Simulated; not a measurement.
# CaMg: a line through a two-coordinate scan

One line of a two-coordinate grid on CaMg (Pm-3m, No. 221; 2 atoms in the cell): c/a of the conventional cell is varied, at volume per atom = 27.19 Å³.

Program: an electronic-structure code. Level of theory: DFT LDA, scalar-relativistic, plane waves, PAW. These are calculated values, not measurements.

28 further runs of the same task are left out: 28 set aside as unsound or not needed.

## Step 1: Starting point

The structure is cubic, space group Pm-3m (No. 221). Conventional cell: a = 3.858 Å, b = 3.858 Å, c = 3.858 Å, α = 90.00°, β = 90.00°, γ = 90.00°. Around Ca (site symmetry m-3m) lie 8 Mg at 3.34 Å. Mg (site symmetry m-3m) is surrounded by 8 Ca at 3.34 Å.

Structure file:

```cif
data_structure
_symmetry_space_group_name_H-M 'P 1'
_symmetry_Int_Tables_number 1
_cell_length_a 3.8583
_cell_length_b 3.8583
_cell_length_c 3.8583
_cell_angle_alpha 90.000
_cell_angle_beta 90.000
_cell_angle_gamma 90.000
_cell_volume 57.44
loop_
_atom_site_label
_atom_site_type_symbol
_atom_site_fract_x
_atom_site_fract_y
_atom_site_fract_z
_atom_site_occupancy
Ca1 Ca 0.00000 0.00000 0.00000 1
Mg1 Mg 0.50000 0.50000 0.50000 1
```

It goes back to an entry of the Materials Project, which need not be the stable form.

This cell was relaxed beforehand with the same method: volume 28.72 Å³/atom, gap on the mesh none (metal).

## Step 2: The scan

The energy is mapped over volume and the cell's shape.

- volume per atom: 7 values from 24.12 to 33.31 Å³
- c/a of the conventional cell: 9 values from 0.870 to 1.518

Nothing else is relaxed (symmetry fixes all fractional coordinates). Energies count from the relaxed crystal. Points are written as (first, second).

## Step 3: The run at (27.19 Å³, 0.870)

input.yaml reads:

```yaml
crystal:
  lattice:
    - [3.968125597, 0.0, 0.0]
    - [0.0, 3.968125597, 0.0]
    - [0.0, 0.0, 3.4530628945]
  atoms:
    - { symbol: Ca, position: [0.0, 0.0, 0.0] }
    - { symbol: Mg, position: [0.5, 0.5, 0.5] }
basis:
  ecutwfc: 520.0
kpoints:
  mp_grid: { grid: [14, 14, 14] }
hamiltonian:
  xc: lda
scf:
  occupations: { method: gaussian, width: 0.15 }
output:
  forces: true
  stress: true
  eigenvalues: true
```

Started as:

```bash
> dft run input.yaml --threads 1 --pin off --max-ram 2048MiB --backend cpu --events-out ev --progress --plain --runs-dir out
```

The log of the run (excerpt; [...] marks lines left out):

```text
Warning: RAYON_NUM_THREADS=1 ignored (pool sized by the plan → 1); use --threads N
[...]
Pseudopotentials: kind: paw
Pseudopotential: Ca, paw, valence charge 10, recommended cutoff 420 eV (normal), Ca.paw
Pseudopotential: Mg, paw, valence charge 10, recommended cutoff 420 eV (normal), Mg.paw
Functional definition: SPW92
[...]
Crystal: 2 atoms, lattice volume = 54.372 Å³
Basis set: ecut = 520 eV, 1485 PW (Γ)
Bands: 14, of which v1, the nominal top of the filled ones, is band 10 counted from 1 (9 counted from 0)
Symmetry: 16 space group operations
Space group: P4/mmm (ITA 123), of the structure as read, at distance tolerance 3.8e-5 Å
k-points: 288 of 2744
[...]
SCF iter   1: F=—  HF=-3674.376386 eV  |F-HF|=—  |Δ(HF+E_count)|=         —  Δρ=5.21e-3  dr2=6.99e-3  ethr=1.77e-3  ⟨swp⟩=6.3  Hψ=25189  notcnv=0
[...]
SCF iter   6: F=-3674.372030 eV  HF=-3674.372030 eV  |F-HF|=2.87e-8  |Δ(HF+E_count)|=   2.80e-7  Δρ=8.01e-6  dr2=3.92e-8  ethr=5.00e-10  ⟨swp⟩=6.3  Hψ=20244  notcnv=0
[...]
SCF converged after 6 iterations
Free energy (F): -3674.372030 eV
[...]
E sigma→0 (E₀):  -3674.363316 eV
Entropy (-TS):   -0.017427 eV (-8.714 meV/atom)
Fermi energy:    6.161542 eV
[...]
--- Forces (eV/Å), atoms counted from 1 ---
  atom   1  Ca     0.00000000    -0.00000000     0.00000000
  atom   2  Mg     0.00000000    -0.00000000    -0.00000000
[...]
--- Stress (GPa, compression-positive) ---
        0.789108       0.000000      -0.000000
        0.000000       0.789108       0.000000
       -0.000000       0.000000       3.599271
  P = ⅓ Tr σ = 1.7258 GPa (17.258 kbar)
--- Band table (eV; the first three rows and the last of 288) ---
  k-point 0: bands = ["-68.7843", "-36.2132", "-36.2132", "-36.2074", "-34.6549", "-15.8886", "-15.8886", "-15.8376", "0.6955", "6.8855", "7.0876", "9.8280", "9.8280", "9.8341"]
[...]
```

It took 7.8 s on 1 thread of Intel Xeon Platinum 8488C (Sapphire Rapids), shared host; peak memory 0.56 GiB.

On the map this point reads 27 meV/atom.

## Step 4: Point (27.19 Å³, 0.933)

input.yaml: that of step 3 with these lines changed.

```diff
@@ -2,5 +2,5 @@
   lattice:
-    - [3.968125597, 0.0, 0.0]
-    - [0.0, 3.968125597, 0.0]
-    - [0.0, 0.0, 3.4530628945]
+    - [3.8772957008, 0.0, 0.0]
+    - [0.0, 3.8772957008, 0.0]
+    - [0.0, 0.0, 3.6167414297]
   atoms:
```

Started as:

```bash
> dft run input.yaml --threads 1 --pin off --max-ram 2048MiB --backend cpu --events-out ev --progress --plain --runs-dir out
```

The log of the run (excerpt; [...] marks lines left out):

```text
[...]
SCF converged after 6 iterations
Free energy (F): -3674.400759 eV
[...]
E sigma→0 (E₀):  -3674.390947 eV
Entropy (-TS):   -0.019624 eV (-9.812 meV/atom)
Fermi energy:    6.163788 eV
[...]
--- Forces (eV/Å), atoms counted from 1 ---
  atom   1  Ca     0.00000000     0.00000000     0.00000000
  atom   2  Mg     0.00000000    -0.00000000     0.00000000
[...]
--- Stress (GPa, compression-positive) ---
        1.376528       0.000000       0.000000
        0.000000       1.376528       0.000000
        0.000000       0.000000       2.487875
  P = ⅓ Tr σ = 1.7470 GPa (17.470 kbar)
--- Band table (eV; the first three rows and the last of 288) ---
  k-point 0: bands = ["-68.7813", "-36.2095", "-36.2095", "-36.2067", "-34.6373", "-15.8713", "-15.8713", "-15.8471", "0.6968", "6.9750", "7.1091", "10.0466", "10.2589", "10.2589"]
[...]
```

It took 8.1 s on 1 thread of Intel Xeon Platinum 8488C (Sapphire Rapids), shared host; peak memory 0.56 GiB.

On the map this point reads 13 meV/atom.

## Step 5: The run at (27.19 Å³, 1.000)

input.yaml: that of step 4 with these lines changed.

```diff
@@ -2,5 +2,5 @@
   lattice:
-    - [3.8772957008, 0.0, 0.0]
-    - [0.0, 3.8772957008, 0.0]
-    - [0.0, 0.0, 3.6167414297]
+    - [3.7884227511, 0.0, 0.0]
+    - [0.0, 3.7884227511, 0.0]
+    - [0.0, 0.0, 3.7884227511]
   atoms:
```

Started as:

```bash
> dft run input.yaml --threads 1 --pin off --max-ram 2048MiB --backend cpu --events-out ev --progress --plain --runs-dir out
```

The log of the run (excerpt; [...] marks lines left out):

```text
[...]
SCF converged after 6 iterations
Free energy (F): -3674.409601 eV
[...]
E sigma→0 (E₀):  -3674.400416 eV
Entropy (-TS):   -0.018370 eV (-9.185 meV/atom)
Fermi energy:    6.158281 eV
[...]
--- Forces (eV/Å), atoms counted from 1 ---
  atom   1  Ca    -0.00000000     0.00000000     0.00000000
  atom   2  Mg     0.00000000     0.00000000     0.00000000
[...]
--- Stress (GPa, compression-positive) ---
        1.766170      -0.000000       0.000000
       -0.000000       1.766170       0.000000
        0.000000       0.000000       1.766170
  P = ⅓ Tr σ = 1.7662 GPa (17.662 kbar)
--- Band table (eV; the first three rows and the last of 120) ---
  k-point 0: bands = ["-68.7794", "-36.2068", "-36.2068", "-36.2068", "-34.6349", "-15.8634", "-15.8634", "-15.8634", "0.6974", "7.0591", "7.0591", "10.2468", "10.2468", "10.2468"]
[...]
```

It took 3.3 s on 1 thread of Intel Xeon Platinum 8488C (Sapphire Rapids), shared host; peak memory 0.43 GiB.

That is 8 meV/atom from the zero.

## Step 6: Point (27.19 Å³, 1.072)

input.yaml: that of step 5 with these lines changed.

```diff
@@ -2,5 +2,5 @@
   lattice:
-    - [3.7884227511, 0.0, 0.0]
-    - [0.0, 3.7884227511, 0.0]
-    - [0.0, 0.0, 3.7884227511]
+    - [3.7016342733, 0.0, 0.0]
+    - [0.0, 3.7016342733, 0.0]
+    - [0.0, 0.0, 3.9681519409]
   atoms:
```

Started as:

```bash
> dft run input.yaml --threads 1 --pin off --max-ram 2048MiB --backend cpu --events-out ev --progress --plain --runs-dir out
```

The log of the run (excerpt; [...] marks lines left out):

```text
[...]
SCF converged after 6 iterations
Free energy (F): -3674.403244 eV
[...]
E sigma→0 (E₀):  -3674.393781 eV
Entropy (-TS):   -0.018927 eV (-9.464 meV/atom)
Fermi energy:    6.159457 eV
[...]
--- Forces (eV/Å), atoms counted from 1 ---
  atom   1  Ca    -0.00000000     0.00000000     0.00000000
  atom   2  Mg     0.00000000     0.00000000     0.00000000
[...]
--- Stress (GPa, compression-positive) ---
        1.982884       0.000000       0.000000
        0.000000       1.982884       0.000000
        0.000000       0.000000       1.291479
  P = ⅓ Tr σ = 1.7524 GPa (17.524 kbar)
--- Band table (eV; the first three rows and the last of 288) ---
  k-point 0: bands = ["-68.7827", "-36.2109", "-36.2095", "-36.2095", "-34.6356", "-15.8793", "-15.8530", "-15.8530", "0.6965", "6.9478", "7.1398", "9.8339", "10.1679", "10.1679"]
[...]
```

Wall time 8 s (1 thread of Intel Xeon Platinum 8488C (Sapphire Rapids), shared host); peak memory 0.57 GiB.

Energy on the map's scale: 11 meV/atom.

## Step 7: The run at (27.19 Å³, 1.149)

input.yaml: that of step 6 with these lines changed.

```diff
@@ -2,5 +2,5 @@
   lattice:
-    - [3.7016342733, 0.0, 0.0]
-    - [0.0, 3.7016342733, 0.0]
-    - [0.0, 0.0, 3.9681519409]
+    - [3.6168172357, 0.0, 0.0]
+    - [0.0, 3.6168172357, 0.0]
+    - [0.0, 0.0, 4.1564463673]
   atoms:
```

Started as:

```bash
> dft run input.yaml --threads 1 --pin off --max-ram 2048MiB --backend cpu --events-out ev --progress --plain --runs-dir out
```

The log of the run (excerpt; [...] marks lines left out):

```text
[...]
SCF converged after 6 iterations
Free energy (F): -3674.388784 eV
[...]
E sigma→0 (E₀):  -3674.379528 eV
Entropy (-TS):   -0.018511 eV (-9.255 meV/atom)
Fermi energy:    6.164713 eV
[...]
--- Forces (eV/Å), atoms counted from 1 ---
  atom   1  Ca     0.00000000     0.00000000     0.00000000
  atom   2  Mg     0.00000000     0.00000000     0.00000000
[...]
--- Stress (GPa, compression-positive) ---
        2.134541       0.000000       0.000000
        0.000000       2.134541       0.000000
        0.000000       0.000000       0.996873
  P = ⅓ Tr σ = 1.7553 GPa (17.553 kbar)
--- Band table (eV; the first three rows and the last of 288) ---
  k-point 0: bands = ["-68.7848", "-36.2131", "-36.2111", "-36.2111", "-34.6449", "-15.9014", "-15.8455", "-15.8455", "0.6943", "6.7850", "7.2120", "9.0425", "10.1244", "10.1244"]
[...]
```

It took 7.7 s on 1 thread of Intel Xeon Platinum 8488C (Sapphire Rapids), shared host; peak memory 0.56 GiB.

Energy on the map's scale: 19 meV/atom.

## Step 8: Point (27.19 Å³, 1.321)

input.yaml: that of step 7 with these lines changed.

```diff
@@ -2,5 +2,5 @@
   lattice:
-    - [3.6168172357, 0.0, 0.0]
-    - [0.0, 3.6168172357, 0.0]
-    - [0.0, 0.0, 4.1564463673]
+    - [3.4529506929, 0.0, 0.0]
+    - [0.0, 3.4529506929, 0.0]
+    - [0.0, 0.0, 4.5603119801]
   atoms:
```

Started as:

```bash
> dft run input.yaml --threads 1 --pin off --max-ram 2048MiB --backend cpu --events-out ev --progress --plain --runs-dir out
```

The log of the run (excerpt; [...] marks lines left out):

```text
Warning: RAYON_NUM_THREADS=1 ignored (pool sized by the plan → 1); use --threads N
[...]
[... 4 set-up lines as earlier in the session ...]
[...]
Crystal: 2 atoms, lattice volume = 54.372 Å³
Basis set: ecut = 520 eV, 1497 PW (Γ)
Bands: 14, of which v1, the nominal top of the filled ones, is band 10 counted from 1 (9 counted from 0)
[... 2 set-up lines as earlier in the session ...]
k-points: 288 of 2744
[...]
SCF iter   1: F=—  HF=-3674.349123 eV  |F-HF|=—  |Δ(HF+E_count)|=         —  Δρ=5.31e-3  dr2=7.24e-3  ethr=1.77e-3  ⟨swp⟩=6.5  Hψ=25748  notcnv=0
[...]
SCF iter   6: F=-3674.344711 eV  HF=-3674.344711 eV  |F-HF|=7.27e-8  |Δ(HF+E_count)|=   3.52e-7  Δρ=9.30e-6  dr2=9.38e-8  ethr=5.00e-10  ⟨swp⟩=3.1  Hψ=17369  notcnv=0
[...]
SCF converged after 6 iterations
Free energy (F): -3674.344711 eV
[...]
E sigma→0 (E₀):  -3674.334452 eV
Entropy (-TS):   -0.020518 eV (-10.259 meV/atom)
Fermi energy:    6.185368 eV
[...]
--- Forces (eV/Å), atoms counted from 1 ---
  atom   1  Ca     0.00000000     0.00000000     0.00000000
  atom   2  Mg     0.00000000    -0.00000000     0.00000000
[...]
--- Stress (GPa, compression-positive) ---
        2.361956       0.000000       0.000000
        0.000000       2.361956       0.000000
        0.000000       0.000000       0.637744
  P = ⅓ Tr σ = 1.7872 GPa (17.872 kbar)
--- Band table (eV; the first three rows and the last of 288) ---
  k-point 0: bands = ["-68.7900", "-36.2161", "-36.2158", "-36.2158", "-34.6713", "-15.9444", "-15.8238", "-15.8238", "0.6854", "6.3578", "7.3181", "7.6882", "10.1569", "10.1569"]
[...]
```

Wall time 7.9 s (1 thread of Intel Xeon Platinum 8488C (Sapphire Rapids), shared host); peak memory 0.56 GiB.

That is 41 meV/atom from the zero.

## Step 9: The run at (27.19 Å³, 1.416)

input.yaml: that of step 8 with these lines changed.

```diff
@@ -2,5 +2,5 @@
   lattice:
-    - [3.4529506929, 0.0, 0.0]
-    - [0.0, 3.4529506929, 0.0]
-    - [0.0, 0.0, 4.5603119801]
+    - [3.3738398746, 0.0, 0.0]
+    - [0.0, 3.3738398746, 0.0]
+    - [0.0, 0.0, 4.7766824945]
   atoms:
```

Started as:

```bash
> dft run input.yaml --threads 1 --pin off --max-ram 2048MiB --backend cpu --events-out ev --progress --plain --runs-dir out
```

The log of the run (excerpt; [...] marks lines left out):

```text
Warning: RAYON_NUM_THREADS=1 ignored (pool sized by the plan → 1); use --threads N
[...]
[... 4 set-up lines as earlier in the session ...]
[...]
Crystal: 2 atoms, lattice volume = 54.372 Å³
Basis set: ecut = 520 eV, 1465 PW (Γ)
Bands: 14, of which v1, the nominal top of the filled ones, is band 10 counted from 1 (9 counted from 0)
[... 2 set-up lines as earlier in the session ...]
k-points: 288 of 2744
[...]
SCF iter   1: F=—  HF=-3674.318133 eV  |F-HF|=—  |Δ(HF+E_count)|=         —  Δρ=5.34e-3  dr2=6.77e-3  ethr=1.77e-3  ⟨swp⟩=6.6  Hψ=25844  notcnv=0
[...]
SCF iter   6: F=-3674.313945 eV  HF=-3674.313945 eV  |F-HF|=2.60e-8  |Δ(HF+E_count)|=   3.28e-7  Δρ=7.39e-6  dr2=4.70e-8  ethr=5.00e-10  ⟨swp⟩=5.9  Hψ=20441  notcnv=0
[...]
SCF converged after 6 iterations
Free energy (F): -3674.313945 eV
[...]
E sigma→0 (E₀):  -3674.303307 eV
Entropy (-TS):   -0.021275 eV (-10.637 meV/atom)
Fermi energy:    6.194164 eV
[...]
--- Forces (eV/Å), atoms counted from 1 ---
  atom   1  Ca     0.00000000     0.00000000     0.00000000
  atom   2  Mg     0.00000000    -0.00000000     0.00000000
[...]
--- Stress (GPa, compression-positive) ---
        2.550313       0.000000       0.000000
        0.000000       2.550313       0.000000
        0.000000       0.000000       0.319263
  P = ⅓ Tr σ = 1.8066 GPa (18.066 kbar)
--- Band table (eV; the first three rows and the last of 288) ---
  k-point 0: bands = ["-68.8040", "-36.2304", "-36.2304", "-36.2268", "-34.6834", "-15.9598", "-15.8042", "-15.8042", "0.6776", "6.1125", "7.1154", "7.3461", "10.2332", "10.2332"]
[...]
```

It took 8.1 s on 1 thread of Intel Xeon Platinum 8488C (Sapphire Rapids), shared host; peak memory 0.56 GiB.

Energy on the map's scale: 56 meV/atom.

## Step 10: A further run, with the input changed

input.yaml: that of step 9 with these lines changed.

```diff
@@ -14,7 +14,12 @@
   xc: lda
+  pseudopotentials: { kind: nc }
 scf:
   occupations: { method: gaussian, width: 0.15 }
+  max_iter: 50
 output:
   forces: true
+  eigenvalues: true
   stress: true
-  eigenvalues: true
+magnetization:
+  spin_polarized: true
+  spin_orbit: true
```

Started as:

```bash
> dft run input.yaml --threads 1 --pin off --max-ram 2048MiB --backend cpu --events-out ev --progress --plain --runs-dir out
```

The log of the run:

```text
Error: 2 input errors — fix all and re-run
  1. inconsistent input (magnetization.spin_orbit, magnetization.noncollinear): true requires noncollinear: true — spin–orbit coupling acts on 2-spinor wavefunctions; set both flags
  2. inconsistent input (magnetization.spin_orbit, hamiltonian.pseudopotentials.kind): true requires a fully-relativistic hamiltonian.pseudopotentials.kind (nc_fr or paw_fr), or kind: all_electron without datasets and paw, which then solves Dirac's equation on LAPW. paw_fr resolves this project's PAW files (source: dft) by j as it reads them
```

Wall time 0.02 s (1 thread of Intel Xeon Platinum 8488C (Sapphire Rapids), shared host); peak memory 0.044 GiB.

## Step 11: What went wrong

Nothing was computed: the input was turned down at the start. The line that matters: «2 input errors — fix all and re-run 1. inconsistent input (magnetization.spin_orbit, magnetization.noncollinear): true requires noncollinear: true — spin–orbit coupling acts on 2-spinor wavefunctions; set both flags»

The suspect setting: magnetization.spin_orbit is true. The potentials chosen hold no spin-orbit term, or the run isn't non-collinear.

Fix: delete magnetization.spin_orbit (the default then holds).

## Step 12: The run at (27.19 Å³, 1.518)

input.yaml: that of step 9 with these lines changed.

```diff
@@ -2,5 +2,5 @@
   lattice:
-    - [3.3738398746, 0.0, 0.0]
-    - [0.0, 3.3738398746, 0.0]
-    - [0.0, 0.0, 4.7766824945]
+    - [3.2965762443, 0.0, 0.0]
+    - [0.0, 3.2965762443, 0.0]
+    - [0.0, 0.0, 5.003213766]
   atoms:
```

Started as:

```bash
> dft run input.yaml --threads 1 --pin off --max-ram 2048MiB --backend cpu --events-out ev --progress --plain --runs-dir out
```

The log of the run (excerpt; [...] marks lines left out):

```text
[...]
SCF converged after 6 iterations
Free energy (F): -3674.272455 eV
[...]
E sigma→0 (E₀):  -3674.261209 eV
Entropy (-TS):   -0.022492 eV (-11.246 meV/atom)
Fermi energy:    6.206003 eV
[...]
--- Forces (eV/Å), atoms counted from 1 ---
  atom   1  Ca     0.00000000    -0.00000000     0.00000000
  atom   2  Mg     0.00000000    -0.00000000     0.00000000
[...]
--- Stress (GPa, compression-positive) ---
        2.814613       0.000000       0.000000
        0.000000       2.814613       0.000000
        0.000000       0.000000      -0.294959
  P = ⅓ Tr σ = 1.7781 GPa (17.781 kbar)
--- Band table (eV; the first three rows and the last of 288) ---
  k-point 0: bands = ["-68.8252", "-36.2524", "-36.2524", "-36.2429", "-34.6987", "-15.9723", "-15.7833", "-15.7833", "0.6685", "5.8506", "6.6073", "7.3488", "10.3423", "10.3423"]
[...]
```

It took 11 s on 1 thread of Intel Xeon Platinum 8488C (Sapphire Rapids), shared host; peak memory 0.57 GiB.

Energy on the map's scale: 77 meV/atom.

## Step 13: Results

```
c/a of the conventional cell  step  energy (meV/atom)  slope (meV/atom per unit)  pressure (GPa)
                       0.870     3                 27                       −365           1.726
                       0.933     4                 13                       −135           1.747
                       1.000     5                  8                          0           1.766
                       1.072     6                 11                         73           1.752
                       1.149     7                 19                        112           1.755
                       1.232     –                 29                        125           1.767
                       1.321     8                 41                        148           1.787
                       1.416     9                 56                        178           1.807
                       1.518    12                 77                        232           1.778
```

Energies count from the relaxed crystal. Rows without a step come from runs not printed here or follow by symmetry. Slopes come from the forces (and the stress, where the cell changes), not from differences of energies.

| run | outcome |
| --- | --- |
| step 10, run with pseudopotentials.kind nc, spin_polarized true, spin_orbit true (against step 9) | refused |

**Reading.** The lowest point of the line is at 1.000, 8 meV/atom from the zero. A fit to energies and slopes at the lowest point and its two neighbours puts the minimum at 1.0000, with a curvature of about 1700 meV/atom per (unit)². The highest point computed, at 1.518, lies 69 meV/atom above the lowest. This is one cut through a surface in two coordinates; the map's lowest point lies off it.
